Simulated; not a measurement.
# KCl: response to strain, part 2 of 2

Aim: deform KCl (zz strain of +2 %) and compute stress, forces and field gradients with LAPW, PAW and all-electron datasets made for the crystal.

DFT PBE; a database cell (COD). «Crystal datasets» are all-electron PAW datasets made for this crystal.

### Step 5. All-electron PAW on datasets made for the crystal

input.yaml

```yaml
crystal:
  lattice:
    - [0.0, 3.1561, 3.219222]
    - [3.1561, 0.0, 3.219222]
    - [3.1561, 3.1561, 0.0]
  atoms:
    - { symbol: K, position: [0.0, 0.0, 0.0] }
    - { symbol: Cl, position: [0.5, 0.5, 0.5] }
kpoints:
  mp_grid: { grid: [7, 7, 7] }
scf:
  occupations: { method: fermi_dirac, width: 0.03 }
hamiltonian:
  xc: pbe
  pseudopotentials: { kind: all_electron, datasets: crystal }
output:
  forces: true
  stress: true
  eigenvalues: true
  efg: { contact_densities: true }
```

Command:

```bash
> dft run input.yaml --threads 1 --pin off --max-ram 3072MiB --backend cpu --events-out ev --progress --plain --runs-dir out
```

The log of the run:

```text
hamiltonian.pseudopotentials.datasets: crystal makes datasets for this crystal and solves the spheres of its atoms anew in each pass: cutoff 220.0 eV, the density's 880.0 eV; for an error of 0.50 meV an atom under PBE, 1.0 meV for the cell; an energy difference from a run of another recipe may be off by several times the error for the cell, under r2SCAN by more, where some 0.1 meV an atom stays at smaller errors; Cl in spheres of 1.376 Å, 7 of its electrons in bands; K in spheres of 1.376 Å, 9 of its electrons in bands
Engine: dft
Pseudopotentials: kind: all_electron
Pseudopotential: K, paw, valence charge 9, recommended cutoff 220 eV (normal), Koelling and Harmon's equation, gaussian nucleus
Pseudopotential: Cl, paw, valence charge 7, recommended cutoff 220 eV (normal), Koelling and Harmon's equation, gaussian nucleus
Functional definition: PBE
  parameter kappa = 0.804
  parameter beta = 0.06672455060314922
  exchange = pbe_x(kappa = kappa, mu = beta*pi^2/3)
  correlation = pbe_c(beta = beta)
Crystal: 2 atoms, lattice volume = 64.133 Å³
Basis set: ecut = 220 eV, 491 PW (Γ), exchange–correlation on 48×48×48 points (8 copies of the dense FFT grid, shifted against one another)
Bands: 12, of which v1, the nominal top of the filled ones, is band 8 counted from 1 (7 counted from 0)
Symmetry: 16 space group operations
Space group: I4/mmm (ITA 139), of the structure as read, at distance tolerance 4.0e-5 Å
k-points: 40 of 343
Non-local potential: K, projectors of the file, l = 0: 2, l = 1: 2, l = 2: 2
Non-local potential: Cl, projectors of the file, l = 0: 1, l = 1: 1
PAW form: soft (Blöchl's): semilocal exchange-correlation on the pseudo side does not see the compensation charge
PAW one-centre angular grid: K, 110 points (default); XC on its mesh's 1971 points in the sphere
PAW one-centre angular grid: Cl, 110 points (default); XC on its mesh's 1981 points in the sphere
Initial density: superposition of atomic densities (neutral atoms: chi_scale 0, normalization atom)
Initial wavefunctions: pseudopotential atomic-orbital guess
Functional: x = pbe(κ = 0.804, μ = 0.2195149727645171), c = pbe(β = 0.06672455060314922)
iter 1 solved again at ethr=7.07e-3 eV; its pass at ethr=1.00e-1 eV (dr2=1.13e0 eV) is discarded
SCF iter   1: F=—  HF=-28946.901430 eV  |F-HF|=—  |Δ(HF+E_count)|=         —  Δρ=2.65e-2  dr2=1.11e0  ethr=7.07e-3  ⟨swp⟩=4.3  Hψ=2755  notcnv=0
preconditioner: auto → none  [insulator: Δε(μ)=5.825 eV  Ē_g=15.483 eV  σ=0.030 eV  W_gap=1.00  n_scr=14 (ndim 8)  ℏωp=17.3 eV  f_vac=0.000  D(μ)=0.00/eV (n_scr^D=0)  ε∞_Penn≈2.3]
iter 2 solved again at ethr=4.36e-4 eV; its pass at ethr=6.97e-3 eV (dr2=6.98e-2 eV) is discarded
SCF iter   2: F=—  HF=-28946.579152 eV  |F-HF|=—  |Δ(HF+E_count)|=   3.22e-1  Δρ=1.19e-2  dr2=6.99e-2  ethr=4.36e-4  ⟨swp⟩=2.7  Hψ=2483  notcnv=0  defer=21
SCF iter   3: F=—  HF=-28946.583661 eV  |F-HF|=—  |Δ(HF+E_count)|=   4.51e-3  Δρ=4.54e-3  dr2=1.33e-2  ethr=4.36e-4  ⟨swp⟩=3.4  Hψ=1098  notcnv=0  defer=10
SCF iter   4: F=—  HF=-28946.591713 eV  |F-HF|=—  |Δ(HF+E_count)|=   8.05e-3  Δρ=4.52e-4  dr2=2.27e-4  ethr=8.34e-5  ⟨swp⟩=4.3  Hψ=1269  notcnv=0  defer=17
SCF iter   5: F=—  HF=-28946.592360 eV  |F-HF|=—  |Δ(HF+E_count)|=   6.47e-4  Δρ=1.11e-4  dr2=6.47e-6  ethr=1.42e-6  ⟨swp⟩=3.5  Hψ=1343  notcnv=0  defer=13
SCF iter   6: F=—  HF=-28946.592238 eV  |F-HF|=—  |Δ(HF+E_count)|=   1.22e-4  Δρ=2.58e-5  dr2=4.76e-7  ethr=4.04e-8  ⟨swp⟩=3.1  Hψ=1142  notcnv=0  defer=4
SCF iter   7: F=-28946.592238 eV  HF=-28946.592238 eV  |F-HF|=1.72e-8  |Δ(HF+E_count)|=   5.98e-8  Δρ=3.44e-6  dr2=5.46e-9  ethr=2.98e-9  ⟨swp⟩=3.1  Hψ=936  notcnv=0  defer=3
SCF 1 converged in 7 iterations: F = -28946.592238 eV  dr2 = 5.46e-9
  Residual-converged pass: ⟨swp⟩=3.0  Hψ=1094  notcnv=0  max |occ|·‖R‖ = 4.3e-6 eV (tolerance 5.3e-6 eV)  dr2=5.59e-9  dr2_onsite=1.52e-8  max |Δocc| = 0.0e0
SCF converged after 7 iterations
Free energy (F): -28946.592238 eV
Harris-Foulkes:  -28946.592238 eV  (|F-HF|=1.72e-8)
Internal energy: -28946.592238 eV  (E = F + TS)
E sigma→0 (E₀):  -28946.592238 eV
Past the cutoff: the bands carry plane waves up to 1.75 times it, of which those up to 1.5 times it add -0.000080 eV an atom, each by itself; the spheres take 0.000087 eV an atom off the energy for waves past 1.75 times it
By the cutoff:   a pressure is off by up to 0.005 GPa (1.2 times the spheres' own share and the shells' term, over an atom's volume, and 0.004 GPa: a bound that held against runs at twice the plane waves)
Past the cutoffs: a stress includes 0.0004 GPa for waves and charges beyond them, in addition to the slope of what the spheres take
In the spheres:  the bands' charges fall short by 1.5e-6 e at most (sound up to 1e-3)
Fermi energy:    3.667055 eV
--- Per-component energies (eV) ---
  The terms above E_closure are by the made datasets' own strengths, without shells solved beside the bands.
--- Forces (eV/Å), atoms counted from 1 ---
  atom   1  K     -0.00000000    -0.00000000    -0.00000000
  atom   2  Cl     0.00000000     0.00000000     0.00000000
  max |Σ_I F_I| component: 1.10e-29 eV/Å
--- Stress (GPa, compression-positive) ---
        0.441332       0.000000       0.000000
        0.000000       0.441332       0.000000
        0.000000       0.000000      -0.168950
  P = ⅓ Tr σ = 0.2379 GPa (2.379 kbar)
--- PAW observables at the nuclei: V_zz in 10²¹ V/m², potentials from the cell's mean, atoms counted from 1 ---
  atom   1  K  V_zz =    +0.352296   η = 0.0000   by run symmetry: allowed
            electrostatic potential = -2062.163091 V   contact ρ = 34807.306974 e/Å³
  atom   2  Cl V_zz =    +0.161194   η = 0.0000   by run symmetry: allowed
            electrostatic potential = -1772.607491 V   contact ρ = 24118.120011 e/Å³
--- Band table (eV; the first three rows and the last of 40) ---
  k-point 0: bands = ["-26.1720", "-10.9954", "-9.6342", "-9.6319", "-9.6319", "1.0844", "1.0942", "1.0942", "6.1798", "9.3575"]
  k-point 1: bands = ["-26.1703", "-11.0326", "-9.6359", "-9.6330", "-9.5860", "0.8618", "1.0279", "1.0331", "6.6462", "9.2902"]
  k-point 2: bands = ["-26.1664", "-11.1087", "-9.6408", "-9.6355", "-9.4885", "0.4258", "0.8995", "0.9017", "7.6820", "9.2265"]
  k-point 39: bands = ["-26.1607", "-10.9449", "-9.7510", "-9.6730", "-9.6352", "0.4691", "0.7613", "0.8629", "7.9200", "9.6223"]
```

Wall time 3.2 s (1 thread of Intel Xeon Platinum 8488C (Sapphire Rapids), shared host); peak memory 0.4 GiB.

In short: pressure 0.24 GPa; gap on the k mesh 5.09 eV (an odd mesh misses the zone boundary); Vzz K1 0.35 (η = 0.00), Cl2 0.16 (η = 0.00) (10²¹ V/m²).

### Step 6. Side by side

Stress (GPa, compression positive):

```
          method    xx    yy     zz    yz    xz    xy
            LAPW  0.44  0.44  -0.17  0.00  0.00  0.00
             PAW  0.44  0.44  -0.17  0.00  0.00  0.00
crystal datasets  0.44  0.44  -0.17  0.00  0.00  0.00
```

| method | pressure (GPa) | gap on the k mesh (eV) | Vzz K1 (10²¹ V/m²) | Vzz Cl2 (10²¹ V/m²) | SCF cycles, all passes |
| --- | --- | --- | --- | --- | --- |
| LAPW | 0.24 | 5.09 | – | – | 7 |
| PAW | 0.24 | 5.09 | 0.36 | 0.16 | 6 |
| crystal datasets | 0.24 | 5.09 | 0.35 | 0.16 | 7 |

### Step 7. Results

What follows sums up all 2 parts.

```
                                 quantity                                           value
                                 pressure  LAPW 0.24, PAW 0.24, crystal datasets 0.24 GPa
largest shear or deviatoric stress (LAPW)                                        0.41 GPa
```

What this shows: The largest part of the stress beyond the pressure is 0.41 GPa in size, in the zz component; the atoms are carried along and not relaxed. No run of the undeformed cell stands beside it, so the pressure holds what the given cell had before the change. PAW: stress within 0.01 GPa of LAPW. Crystal datasets: stress within 0.01 GPa of LAPW.
